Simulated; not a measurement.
# NbFeO4 (I-4m2): reference runs, part 2 of 2

Earlier steps stand in the parts before.

## Step 3: Single point, PBE, collinear spin, ferromagnetic start (atoms moved at random, drawn with an rms of 0.05 Å)

input.yaml reads:

```yaml
crystal:
  lattice:
    - [-1.9585109815, 1.9585109815, 5.0365301445]
    - [1.9585109815, -1.9585109815, 5.0365301445]
    - [1.9585109815, 1.9585109815, -5.0365301445]
  atoms:
    - { symbol: Nb, position: [0.267514, 0.751928, 0.51896] }
    - { symbol: Fe, position: [0.011632, 0.005412, 0.00917], spin: 3.0 }
    - { symbol: O, position: [0.038128, 0.5454, 0.479763] }
    - { symbol: O, position: [0.444719, 0.955443, 0.494659] }
    - { symbol: O, position: [0.209539, 0.229317, 0.010393] }
    - { symbol: O, position: [0.774008, 0.7917, -0.018488] }
hamiltonian:
  xc: pbe
  pseudopotentials: { kind: paw }
magnetization:
  spin_polarized: true
kpoints:
  mp_grid: { grid: [10, 10, 10] }
scf:
  occupations: { method: fermi_dirac, width: 0.05 }
output:
  forces: true
  stress: true
  eigenvalues: true
  write_density: true
  write_potential: true
  elf: true
  volumetric_format: npy
```

Potentials or basis: built-in PAW.

Started as:

```
$ dft run input.yaml --threads 2 --pin off --max-ram 5120MiB --backend cpu --events-out ev --progress --plain --runs-dir out
```

Standard output:

```text
Warning: RAYON_NUM_THREADS=2 ignored (pool sized by the plan → 2); use --threads N
Engine: dft, aarch64-unknown-linux-gnu
Pseudopotentials: kind: paw
Pseudopotential: Nb, paw, valence charge 13, recommended cutoff 420 eV (normal), Nb.paw
Pseudopotential: Fe, paw, valence charge 16, recommended cutoff 420 eV (normal), Fe.paw
[... 79 lines left out ...]
--- Stress (GPa, compression-positive) ---
       -1.212651       0.115791      -0.867537
        0.115791      -1.113366      -0.129055
       -0.867537      -0.129055      -2.216279
  P = ⅓ Tr σ = -1.5141 GPa (-15.141 kbar)
--- Band table (eV; the first three rows and the last of 1008) ---
  k-point 0 ↑: bands = ["-82.5097", "-48.6386", "-48.4273", "-48.4076", "-47.8684", "-24.0611", "-23.9814", "-23.9536", "-10.7494", "-10.2072", "-9.8095", "-8.9312", "2.1071", "2.3095", "2.3760", "3.0861", "4.0872", "4.1402", "4.2821", "4.3426", "4.6703", "5.1050", "5.1602", "5.8888", "6.0218", "6.4903", "6.8354", "6.8380", "7.1040", "9.0754", "10.9747", "11.2373", "12.6951", "13.1467"]
  k-point 1 ↑: bands = ["-82.5097", "-48.6386", "-48.4275", "-48.4077", "-47.8678", "-24.0722", "-23.9958", "-23.9558", "-10.6555", "-10.1332", "-9.7671", "-8.9397", "2.0439", "2.1734", "2.2832", "3.0412", "3.8983", "4.1274", "4.2740", "4.3899", "4.7757", "4.8884", "5.1067", "5.6395", "5.9800", "6.4318", "6.6010", "6.9070", "7.4636", "9.4528", "10.7371", "11.0465", "13.0389", "13.7206"]
  k-point 2 ↑: bands = ["-82.5097", "-48.6385", "-48.4278", "-48.4080", "-47.8663", "-24.1032", "-24.0337", "-23.9584", "-10.4020", "-9.9337", "-9.6565", "-8.9621", "1.7817", "1.8988", "2.2321", "2.9830", "3.5055", "3.8708", "3.9677", "4.2986", "4.5187", "4.5932", "5.1043", "5.5375", "5.9881", "6.3312", "6.4672", "7.1255", "7.8416", "10.1596", "10.6528", "10.8758", "13.8903", "14.6317"]
  k-point 503 ↓: bands = ["-77.7861", "-47.8291", "-43.9424", "-43.8575", "-43.8421", "-24.0170", "-23.9427", "-23.9010", "-10.3425", "-10.1443", "-9.1377", "-8.9501", "3.0193", "3.1465", "3.2651", "3.4317", "4.8473", "4.8948", "5.2772", "5.4985", "5.5849", "5.7892", "6.5943", "6.6831", "8.3684", "9.1019", "9.2968", "9.3603", "9.6857", "9.8375", "11.2628", "11.4719", "13.2121", "13.4839"]
```

v_z.tsv:

```text
# z_ang	v_es[eV]	v_tot_up[eV]	v_tot_dn[eV]
# format = dft-planar-average/11
# xc	pbe
# density_cutoff_ev	1680
# datasets	Nb=:simpson_from_first_knot:soft	Fe=:simpson_from_first_knot:soft	O=:simpson_from_first_knot:soft
# lattice	-1.958510981	1.958510981	5.036530145
# lattice	1.958510981	-1.958510981	5.036530145
# lattice	1.958510981	1.958510981	-5.036530145
# sites	6
# site	41	1.965118998	0.067658720	2.520692680
# site	26	0.005777607	0.030141484	0.039657638
# site	8	1.933118887	-0.053876679	0.522615550
# site	8	1.969053646	-0.031463479	4.560593155
# site	8	0.059090235	-0.018380626	2.157966815
# site	8	-0.001558975	-0.070858927	7.978850909
0.000000	2.679652e0	-7.884429e0	-7.543238e0
0.143697	2.787829e0	-7.771777e0	-7.434700e0
0.287394	3.057392e0	-7.462502e0	-7.131460e0
0.431091	3.469092e0	-6.978536e0	-6.654091e0
0.574788	3.991373e0	-6.358011e0	-6.039634e0
0.718485	4.585696e0	-5.648840e0	-5.335986e0
[... 32 lines left out ...]
5.460489	2.961359e0	-7.513237e0	-7.169188e0
5.604187	2.739138e0	-7.795273e0	-7.452092e0
```

Wall time 4.3 min (2 threads of Arm Neoverse V2, shared host); peak memory 1.9 GiB.

Results:

| Item | Value |
| --- | --- |
| Free energy | -11304.4488 eV |
| Pressure | -1.5 GPa |
| Largest force | 1.041 eV/Å |
| Band gap on the k mesh | none (metal or under the smearing width) |
| Net moment | 4.86 μB per cell |
| Absolute moment | 4.87 μB per cell |
| Site moments | Nb +0.03; Fe +3.70; O +0.22, +0.24, +0.10, +0.08 μB |

Forces in eV/Å, atoms in the order of the input:
```
Nb   0.195 -0.549  0.456
Fe  -0.065 -0.196 -0.150
O    0.661  0.100  0.282
O   -0.046 -0.223 -0.401
O   -0.930 -0.120  0.088
O    0.185  0.987 -0.274
```

Levels at points of the mesh, in eV from the Fermi level:
Spin up:
```tsv
k point	band 25	band 26	band 27	band 28	band 29	band 30	band 31	band 32	band 33	band 34
(0.00, 0.00, 0.00)	-2.48	-2.01	-1.67	-1.66	-1.40	0.57	2.47	2.74	4.19	4.65
(0.00, 0.00, -0.50)	-2.23	-2.01	-1.91	-0.90	0.18	2.39	2.66	3.82	6.31	7.12
(0.00, -0.50, 0.00)	-2.60	-2.28	-1.96	-1.60	-0.41	2.49	2.65	2.76	5.27	6.41
(0.00, -0.50, -0.50)	-2.57	-2.45	-1.87	-1.81	-0.35	2.12	2.45	2.81	5.27	6.32
(-0.50, 0.00, 0.00)	-2.79	-2.42	-1.82	-1.61	-0.44	2.12	2.39	2.82	5.28	6.27
(-0.50, 0.00, -0.50)	-2.60	-2.26	-1.95	-1.56	-0.39	2.48	2.64	2.74	5.28	6.53
(-0.50, -0.50, 0.00)	-2.21	-2.02	-1.89	-0.90	0.17	2.40	2.66	3.82	6.28	7.11
(-0.50, -0.50, -0.50)	-2.51	-2.22	-1.85	-1.72	-1.65	0.58	2.59	2.81	4.60	4.83
```
Spin down:
```tsv
k point	band 22	band 23	band 24	band 25	band 26	band 27
(0.00, 0.00, 0.00)	-2.40	-2.01	-1.97	-0.16	0.65	0.93
(0.00, 0.00, -0.50)	-3.01	-1.90	-1.54	0.24	0.49	0.82
(0.00, -0.50, 0.00)	-2.64	-2.52	-2.03	0.36	0.58	0.73
(0.00, -0.50, -0.50)	-2.72	-2.60	-1.91	0.40	0.56	0.57
(-0.50, 0.00, 0.00)	-2.59	-2.53	-2.19	0.36	0.43	0.80
(-0.50, 0.00, -0.50)	-2.66	-2.52	-1.97	0.37	0.56	0.76
(-0.50, -0.50, 0.00)	-3.04	-1.89	-1.53	0.24	0.48	0.82
(-0.50, -0.50, -0.50)	-2.71	-1.91	-1.82	-0.13	0.60	0.80
```

Caveat: the pressure holds a Pulay correction of +0.6 GPa for the finite cutoff; a cell with one magnetic atom can't hold antiferromagnetic order, which such compounds often take; semilocal functionals often make such compounds metallic where correlation or magnetic order opens a gap, which also shifts bond lengths.
